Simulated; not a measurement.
# Diffusion barrier of Sn in Ag (Silver), part 2 of 3

How high is the barrier in Ag (Silver) when Sn trades places with a neighbouring Ag vacancy? Supercell of 27 sites; relaxed ends, then a climbing-image band.

DFT PBE, scalar-relativistic, plane waves, PAW.

## 3. More of the same log: Sn on a Ag site beside a Ag vacancy, charge +0, atoms relaxed

The log, continued:

```text
  k-point 1: bands = ["-76.3153", "-76.3123", "-76.2705", "-76.2704", "-76.2684", "-76.2682", "-76.2369", "-76.2368", "-76.2346", "-76.2345", "-76.1944", "-76.1944", "-76.1836", "-76.1836", "-76.1620", "-76.1312", "-76.1283", "-76.1212", "-76.1206", "-76.0735", "-76.0735", "-76.0708", "-76.0707", "-76.0381", "-76.0363", "-39.8375", "-39.8050", "-39.7980", "-39.7954", "-39.7946", "-39.7910", "-39.7895", "-39.7849", "-39.7783", "-39.7768", "-39.7576", "-39.7567", "-39.7518", "-39.7492", "-39.7477", "-39.7454", "-39.7385", "-39.7364", "-39.7356", "-39.7347", "-39.7283", "-39.7272", "-39.7249", "-39.7220", "-39.7024", "-39.7011", "-39.6992", "-39.6980", "-39.6907", "-39.6882", "-39.6805", "-39.6790", "-39.6699", "-39.6695", "-39.6664", "-39.6642", "-39.6583", "-39.6572", "-39.6560", "-39.6546", "-39.6521", "-39.6513", "-39.6495", "-39.6467", "-39.6386", "-39.6276", "-39.6247", "-39.6241", "-39.6192", "-39.6093", "-39.5962", "-39.5946", "-39.5934", "-39.5904", "-39.5826", "-39.5787", "-39.5761", "-39.5623", "-39.5609", "-39.5550", "-39.5536", "-39.5481", "-39.5468", "-39.5453", "-39.5426", "-39.5408", "-39.5387", "-39.5213", "-39.5206", "-39.5117", "-39.5114", "-39.5108", "-39.5078", "-39.5004", "-39.4770", "-5.6895", "-5.6839", "-5.6799", "-5.6794", "-5.6627", "7.1553", "8.8952", "9.4736", "9.7001", "9.7928", "9.8247", "9.8326", "9.8524", "9.8709", "9.8841", "9.9059", "9.9226", "9.9396", "9.9471", "9.9842", "10.0080", "10.0216", "10.0442", "10.0624", "10.1393", "10.1919", "10.2043", "10.2519", "10.2545", "10.2897", "10.3034", "10.3171", "10.3342", "10.3551", "10.3713", "10.4051", "10.4215", "10.4649", "10.4994", "10.5592", "10.5974", "10.6324", "10.6685", "10.6837", "10.6879", "10.7607", "10.7843", "10.8129", "10.8611", "10.8980", "10.9707", "10.9947", "11.0029", "11.0346", "11.0528", "11.0601", "11.0838", "11.0904", "11.0989", "11.1080", "11.1145", "11.1320", "11.1528", "11.1783", "11.1849", "11.1914", "11.1968", "11.2439", "11.2707", "11.2862", "11.2951", "11.3222", "11.3402", "11.3975", "11.4302", "11.4510", "11.4652", "11.4956", "11.5222", "11.5371", "11.5677", "11.5910", "11.6280", "11.6802", "11.7414", "11.7516", "11.7571", "11.7879", "11.8113", "11.8447", "11.8592", "11.8891", "11.8954", "11.9067", "11.9322", "11.9526", "11.9811", "12.0163", "12.0290", "12.0447", "12.0822", "12.1263", "12.1486", "12.1763", "12.1798", "12.2218", "12.2237", "12.2903", "12.3090", "12.3147", "12.3349", "12.3642", "12.3762", "12.3886", "12.3955", "12.4084", "12.4398", "12.4464", "12.4652", "12.4835", "12.4972", "12.5065", "12.5203", "12.5454", "12.6145", "12.6404", "12.6522", "12.6792", "12.6993", "12.7420", "12.7510", "12.7597", "12.7729", "12.7864", "12.8063", "12.9191", "13.0184", "13.0861", "13.5578", "13.9649", "14.0702", "14.5579", "15.2779", "15.4585", "15.5396", "15.6891", "15.9693", "16.1322", "17.6922", "17.9579", "18.0231", "18.2424", "18.4903", "18.6161", "18.9807", "19.0065", "19.1346", "19.4187", "19.7569", "19.8617", "19.9023", "20.0713", "20.1304", "20.5088", "20.7705", "21.3953", "21.4552", "21.5793", "21.6239", "21.7844", "21.9911", "22.2385", "22.2929", "23.0782", "23.1531", "23.3553", "23.7010", "24.0080", "24.0272", "24.1297", "24.3553", "24.3856", "24.6075", "24.7615", "24.8841", "24.9034", "24.9395", "25.0003", "25.0724", "25.1349", "25.2961", "25.4379", "25.7065", "25.9068"]
  k-point 2: bands = ["-76.3153", "-76.3123", "-76.2706", "-76.2704", "-76.2683", "-76.2682", "-76.2370", "-76.2368", "-76.2346", "-76.2345", "-76.1944", "-76.1944", "-76.1837", "-76.1836", "-76.1620", "-76.1311", "-76.1283", "-76.1212", "-76.1206", "-76.0735", "-76.0734", "-76.0708", "-76.0708", "-76.0381", "-76.0363", "-39.8382", "-39.8084", "-39.7991", "-39.7983", "-39.7960", "-39.7899", "-39.7870", "-39.7820", "-39.7754", "-39.7744", "-39.7560", "-39.7557", "-39.7529", "-39.7512", "-39.7472", "-39.7453", "-39.7393", "-39.7364", "-39.7352", "-39.7329", "-39.7278", "-39.7271", "-39.7267", "-39.7211", "-39.7048", "-39.7046", "-39.7024", "-39.6963", "-39.6956", "-39.6885", "-39.6812", "-39.6803", "-39.6704", "-39.6681", "-39.6666", "-39.6655", "-39.6586", "-39.6576", "-39.6526", "-39.6510", "-39.6501", "-39.6491", "-39.6480", "-39.6466", "-39.6376", "-39.6286", "-39.6213", "-39.6209", "-39.6161", "-39.6139", "-39.5942", "-39.5938", "-39.5924", "-39.5908", "-39.5798", "-39.5787", "-39.5759", "-39.5674", "-39.5664", "-39.5555", "-39.5523", "-39.5514", "-39.5486", "-39.5456", "-39.5407", "-39.5404", "-39.5385", "-39.5180", "-39.5166", "-39.5126", "-39.5114", "-39.5114", "-39.5109", "-39.5020", "-39.4770", "-5.6895", "-5.6839", "-5.6799", "-5.6794", "-5.6627", "7.1897", "9.0003", "9.6091", "9.6962", "9.7445", "9.7525", "9.7913", "9.8290", "9.8447", "9.8794", "9.8984", "9.9633", "10.0129", "10.0321", "10.0459", "10.0540", "10.0652", "10.0801", "10.1271", "10.1663", "10.1741", "10.1918", "10.2126", "10.2232", "10.2375", "10.2673", "10.2978", "10.3284", "10.3692", "10.3756", "10.3806", "10.4719", "10.5417", "10.5685", "10.5807", "10.6008", "10.6548", "10.6655", "10.6915", "10.7237", "10.7301", "10.7554", "10.7671", "10.7766", "10.7802", "10.8080", "10.8837", "10.9211", "10.9456", "10.9560", "10.9659", "10.9921", "11.0225", "11.0607", "11.0717", "11.0796", "11.1665", "11.2244", "11.2400", "11.2631", "11.2690", "11.2742", "11.3073", "11.3186", "11.3267", "11.3406", "11.3661", "11.4087", "11.4177", "11.4458", "11.4515", "11.4958", "11.5076", "11.5161", "11.5349", "11.5614", "11.5731", "11.5741", "11.5946", "11.6059", "11.6538", "11.6609", "11.7178", "11.7571", "11.7774", "11.7804", "11.8149", "11.8286", "11.8441", "11.8607", "11.8636", "11.9071", "11.9115", "11.9428", "11.9930", "11.9931", "12.0424", "12.1091", "12.1491", "12.1589", "12.1597", "12.1865", "12.2107", "12.2366", "12.2520", "12.3008", "12.3014", "12.3240", "12.3385", "12.3659", "12.3728", "12.3995", "12.4044", "12.4288", "12.4828", "12.5246", "12.5414", "12.5887", "12.6257", "12.6923", "12.6926", "12.7131", "12.7197", "12.7300", "12.7314", "12.7616", "12.7911", "12.8030", "12.8093", "12.8440", "12.8722", "13.6441", "14.1455", "14.3321", "14.5525", "14.6444", "14.7153", "14.7808", "15.0604", "15.5841", "16.0034", "16.1423", "16.2846", "16.4039", "17.3087", "17.5454", "17.5749", "17.9320", "18.5235", "19.0472", "19.0654", "19.4360", "19.5421", "19.5565", "19.8548", "19.9844", "20.4027", "20.7838", "20.8747", "20.9950", "21.1017", "21.4691", "21.6067", "21.6760", "21.9940", "22.0064", "22.3986", "22.5074", "22.8669", "23.0874", "23.1366", "23.3387", "23.6025", "23.7684", "23.7921", "24.0072", "24.2498", "24.8696", "25.0244", "25.0472", "25.4103", "25.6836", "25.8459", "25.8747", "25.9305", "25.9422", "26.0236", "26.0750", "26.1015"]
  k-point 7: bands = ["-76.3153", "-76.3123", "-76.2705", "-76.2704", "-76.2683", "-76.2682", "-76.2369", "-76.2369", "-76.2346", "-76.2345", "-76.1944", "-76.1944", "-76.1837", "-76.1836", "-76.1620", "-76.1311", "-76.1283", "-76.1212", "-76.1206", "-76.0735", "-76.0734", "-76.0708", "-76.0708", "-76.0381", "-76.0363", "-39.8383", "-39.8084", "-39.7990", "-39.7984", "-39.7971", "-39.7902", "-39.7862", "-39.7839", "-39.7769", "-39.7743", "-39.7567", "-39.7566", "-39.7532", "-39.7514", "-39.7479", "-39.7459", "-39.7369", "-39.7363", "-39.7352", "-39.7342", "-39.7274", "-39.7266", "-39.7257", "-39.7222", "-39.7047", "-39.7046", "-39.6991", "-39.6957", "-39.6930", "-39.6887", "-39.6842", "-39.6838", "-39.6702", "-39.6675", "-39.6666", "-39.6661", "-39.6585", "-39.6582", "-39.6506", "-39.6487", "-39.6484", "-39.6469", "-39.6452", "-39.6448", "-39.6374", "-39.6290", "-39.6209", "-39.6204", "-39.6160", "-39.6129", "-39.5956", "-39.5955", "-39.5942", "-39.5910", "-39.5801", "-39.5792", "-39.5760", "-39.5679", "-39.5666", "-39.5554", "-39.5532", "-39.5516", "-39.5489", "-39.5456", "-39.5408", "-39.5403", "-39.5389", "-39.5180", "-39.5167", "-39.5130", "-39.5118", "-39.5112", "-39.5108", "-39.5020", "-39.4770", "-5.6895", "-5.6839", "-5.6799", "-5.6794", "-5.6627", "7.2104", "9.3318", "9.3418", "9.6453", "9.7697", "9.7956", "9.8255", "9.8611", "9.8705", "9.8845", "9.9023", "9.9514", "9.9587", "10.0020", "10.0739", "10.0814", "10.1030", "10.1170", "10.1685", "10.1718", "10.2004", "10.2257", "10.2362", "10.2445", "10.2527", "10.3126", "10.3347", "10.3530", "10.3690", "10.4586", "10.4711", "10.4729", "10.5389", "10.5813", "10.6174", "10.6282", "10.6337", "10.6554", "10.7053", "10.7078", "10.7143", "10.7181", "10.7661", "10.8094", "10.8395", "10.8537", "10.8743", "10.8847", "10.8853", "10.9155", "10.9508", "10.9694", "10.9699", "10.9744", "11.0255", "11.0327", "11.0541", "11.1012", "11.1398", "11.1852", "11.2244", "11.2364", "11.2444", "11.2903", "11.2993", "11.3087", "11.3225", "11.3331", "11.3361", "11.3872", "11.4003", "11.4103", "11.4197", "11.4795", "11.4890", "11.5139", "11.5624", "11.5830", "11.6085", "11.6099", "11.6372", "11.6735", "11.6834", "11.6853", "11.6869", "11.6938", "11.7702", "11.7830", "11.7963", "11.8282", "11.8414", "11.9291", "11.9307", "11.9959", "12.0286", "12.0415", "12.0592", "12.0658", "12.0725", "12.1104", "12.1363", "12.1431", "12.1512", "12.1655", "12.2003", "12.2641", "12.3319", "12.3356", "12.3625", "12.3816", "12.3857", "12.4807", "12.4815", "12.4963", "12.4986", "12.5793", "12.5981", "12.5982", "12.6280", "12.6515", "12.6647", "12.6936", "12.6972", "12.7319", "12.7419", "12.7855", "12.8164", "12.8164", "12.8320", "12.8810", "13.6718", "13.9990", "14.0279", "14.1483", "14.1789", "14.8793", "14.9053", "15.7392", "15.8677", "16.1386", "16.1897", "16.3651", "16.4955", "16.9369", "16.9379", "16.9816", "16.9970", "17.4049", "17.5145", "17.8115", "18.4389", "18.9741", "19.1981", "19.2350", "19.9810", "20.0839", "20.2940", "20.3258", "21.3253", "21.4087", "21.7883", "22.0182", "22.1351", "22.3867", "22.4181", "22.4385", "22.7113", "22.7609", "22.9072", "23.0726", "23.2820", "23.5543", "23.7322", "23.7695", "23.7812", "24.1022", "24.3170", "24.4942", "24.6837", "24.8509", "24.8550", "24.9698", "25.3444", "25.4242", "25.4671", "25.5499", "25.7551", "25.7834", "25.9265"]
--- Relaxed structure (4 steps of the walk, 4 accepted, 0 SCFs on fresh bases) ---
  F+E_penalty+E_count = -195787.39279338 eV   max|allowed force component| = 1.480e-2 eV/Å
  atoms:
    - { symbol: Sn, position: [0.653313852319219, 3.2176156583534646e-20, 3.2176156583534646e-20] }
    - { symbol: Ag, position: [0.004637816732038982, 3.2176156583534646e-20, 3.2176156583534646e-20] }
    - { symbol: Ag, position: [0.6671819294755882, 0.33570491940084335, 0.00017910928201578247] }
    - { symbol: Ag, position: [0.3298278622915113, 0.3343389110707279, 0.00033661834319306805] }
    - { symbol: Ag, position: [0.005037241355054373, 0.3288027443606105, -5.3286007859448814e-5] }
    - { symbol: Ag, position: [0.6645033917054322, 0.6656610889292718, -0.00033661834319292927] }
    - { symbol: Ag, position: [0.33378669970780556, 0.6711972556393893, 5.3286007859310036e-5] }
    - { symbol: Ag, position: [0.0030659581584474016, 0.6642950805991565, -0.0001791092820157547] }
    - { symbol: Ag, position: [0.6671819294755882, 0.00017910928201578247, 0.33570491940084335] }
    - { symbol: Ag, position: [0.3298278622915113, 0.00033661834319306805, 0.3343389110707279] }
    - { symbol: Ag, position: [0.005037241355054373, -5.3286007859448814e-5, 0.3288027443606105] }
    - { symbol: Ag, position: [0.6676731688728539, 0.3325954893913649, 0.3325954893913649] }
    - { symbol: Ag, position: [0.3327213672318483, 0.33479789780694, 0.33479789780694] }
    - { symbol: Ag, position: [-1.9891008683103895e-5, 0.3327659959522709, 0.3327659959522709] }
    - { symbol: Ag, position: [0.6657504989327205, 0.6638886168688103, 0.33611138313118955] }
    - { symbol: Ag, position: [0.33275340990098085, 0.6688423226372174, 0.33115767736278245] }
    - { symbol: Ag, position: [1.0019164790502346, 0.6666857141673324, 0.3333142858326675] }
    - { symbol: Ag, position: [0.6645033917054322, -0.00033661834319292927, 0.6656610889292718] }
    - { symbol: Ag, position: [0.33378669970780556, 5.3286007859310036e-5, 0.6711972556393893] }
    - { symbol: Ag, position: [0.0030659581584474016, -0.0001791092820157547, 0.6642950805991565] }
    - { symbol: Ag, position: [0.6657504989327205, 0.33611138313118955, 0.6638886168688103] }
    - { symbol: Ag, position: [0.33275340990098085, 0.33115767736278245, 0.6688423226372174] }
    - { symbol: Ag, position: [1.0019164790502346, 0.3333142858326675, 0.6666857141673324] }
    - { symbol: Ag, position: [0.6655121008958588, 0.667234004047729, 0.667234004047729] }
    - { symbol: Ag, position: [0.3328641476555839, 0.6674045106086349, 0.6674045106086349] }
    - { symbol: Ag, position: [0.00231716284572836, 0.66520210219306, 0.66520210219306] }
```


Relaxation path:

```csv
step,energy from step 1 (eV/cell),largest force component (eV/Å)
1,0.0000,0.3364
2,-0.0449,0.1860
3,-0.0830,0.0148
4,-0.0830,0.0148
```

Step 1 is the start. Step 4 solves the same geometry again.

Largest move: Sn1, 0.12 Å.

For the maps the cell is shifted so that the defect's site lies at its middle.

Density in a lattice plane of the grid's cell (edges 8.80 and 8.80 Å, at 0.494 of the third edge), which holds Sn and Ag.

Values in e/Å³, 12 rows by 12 columns:
```
 0.22  3.15  4.27  0.29  0.21  2.83  4.55  0.34  0.22  2.70  3.91  0.31
 0.21  2.54 18.54  3.44  0.20  2.17 18.78  4.24  0.22  2.14 18.44  3.91
 0.25  0.21  1.97  2.38  0.25  0.20  1.78  2.49  0.26  0.20  2.14  2.70
 0.20  0.25  0.21  0.22  0.22  0.25  0.21  0.21  0.19  0.26  0.22  0.22
 0.22  2.82  3.81  0.29  0.26  1.68  1.92  0.26  0.21  2.49  4.24  0.34
 0.22  2.58 19.34  3.48  0.26  1.93 16.04  1.92  0.21  1.78 18.78  4.55
 0.26  0.23  2.56  2.73  0.27  0.28  1.93  1.68  0.25  0.20  2.17  2.83
 0.20  0.26  0.22  0.23  0.20  0.27  0.26  0.26  0.22  0.25  0.20  0.21
 0.21  2.77  3.84  0.29  0.23  2.73  3.48  0.29  0.22  2.38  3.44  0.29
 0.21  2.29 18.50  3.84  0.22  2.56 19.34  3.81  0.21  1.97 18.54  4.27
 0.27  0.22  2.29  2.77  0.26  0.23  2.58  2.82  0.25  0.21  2.54  3.15
 0.22  0.27  0.21  0.21  0.20  0.26  0.22  0.22  0.20  0.25  0.21  0.22
```
Columns run along the first of these edges and rows up along the second, over one cell in 12 and 12 even steps from the bottom left corner. Atoms in the plane (fractional): Sn at (0.50, 0.50), Ag at (0.84, 0.50), Ag at (0.17, 0.50), Ag at (0.50, 0.84), Ag at (0.83, 0.83), Ag at (0.16, 0.84), Ag at (0.50, 0.17), Ag at (0.84, 0.16), Ag at (0.17, 0.17).

ELF in the same plane.

Ten even steps from '0' (0.00) to '9' (0.83):
```
224432221234322222343222
235775211357752223576522
125897521258985212589752
123688631136886322368863
222245532222455322224553
122222222332222212222222
122221223333332212222122
224542234333333222454322
236786323320023322578632
225898523320002332479862
222577632332002332247763
222234432343333333223443
122212221223333332211222
123322222223223322222122
235653222356532222565322
125897421358974212588742
124798632247986312479863
222366632224676322246763
222223322222233222222332
222211211122222211221122
```
Columns run along the first of these edges and rows up along the second, over one cell in 24 and 20 even steps from the bottom left corner. Atoms in the plane (fractional): Sn at (0.50, 0.50), Ag at (0.84, 0.50), Ag at (0.17, 0.50), Ag at (0.50, 0.84), Ag at (0.83, 0.83), Ag at (0.16, 0.84), Ag at (0.50, 0.17), Ag at (0.84, 0.16), Ag at (0.17, 0.17).

Both are smooth fields of the valence electrons: close to the nuclei they are not physical.

(Continued in part 3 of 3.)

Wall time of the runs: PBE cell relaxation, 6.8 s on one thread of Intel Xeon 6975P-C (Granite Rapids); PBE relaxation (2 runs, 26 atoms), 2.5 to 2.6 min each on 4 threads of Intel Xeon Platinum 8488C (Sapphire Rapids); PBE path search (26 atoms), 20 min on 4 threads of Intel Xeon Platinum 8488C (Sapphire Rapids). Launch command of the longest: `dft run input.yaml --threads 4 --pin off --max-ram 10240MiB --backend cpu --events-out ev --progress --plain --runs-dir out`. This isn't a like-for-like benchmark. The hosts were shared with other jobs. The program was a development build.
